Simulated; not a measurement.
# Tb in [Xe] 4f9 6s2: an all-electron calculation

What are the levels of neutral terbium, how large are its shells, and how does its energy divide?

Program: a radial shooting solver on a logarithmic mesh, Libxc functionals. Level of theory: scalar-relativistic Kohn-Sham, PBE, spin-polarised, spherical densities, finite nucleus; open shells are filled with parallel spins first. These are calculated values, not measurements, unless marked.

### Step 1. The system

| Quantity | Value |
| --- | --- |
| element | terbium (Z = 65) |
| charge | 0 |
| electrons | 65 |
| configuration | [Xe] 4f9 6s2 |
| nuclear rms radius | 5.06 fm |

The outer shells:

Tb
```
[Xe] core
4f [↑↓][↑↓][↑ ][↑ ][↑ ][↑ ][↑ ]
6s [↑↓]
```

### Step 2. The calculation

Input:

```text
Z 65
configuration [Xe] 4f9 6s2 5d0 6p0
relativity scalar-relativistic
functional pbe,pbe
spin polarised
nucleus finite rms 5.06 fm
c 137.035999084
```

Q: Predict the outcome of this run.

As calculated:

```
                        quantity                     value
                    total energy       -11708.1829 hartree
exchange-correlation share of it                    2.19 %
                            −T/E                    1.0761
          highest occupied level        4f down, -0.896 eV
    most extended occupied level  6s down, <r> = 4.22 bohr
 radius at density 0.001 e/bohr³                 5.19 bohr
    maxima of the radial density                         4
         ionisation energy, NIST           5.864 (exp.) eV
```

What this shows: 6 principal shells are occupied and 4 maxima appear in the radial density; where shells overlap, one shows as a shoulder or not at all. −T/E is 1.076: with relativity the kinetic term as defined here no longer equals −E. Minus the highest eigenvalue, 0.896 eV, is 15 % of the tabulated ionisation energy (5.864 eV); the potential of a semilocal functional falls off too fast, so its top eigenvalue is too shallow. Open shells are spherical and high-spin; term and fine-structure splittings are not resolved. Spin-orbit splitting is averaged out at the scalar-relativistic level.

**Sources of the measured values.**

NIST reports: ionisation energy of Tb 5.8638 ± 0.0006 eV.

The run behind this took 0.49 s on one thread (processor not recorded).
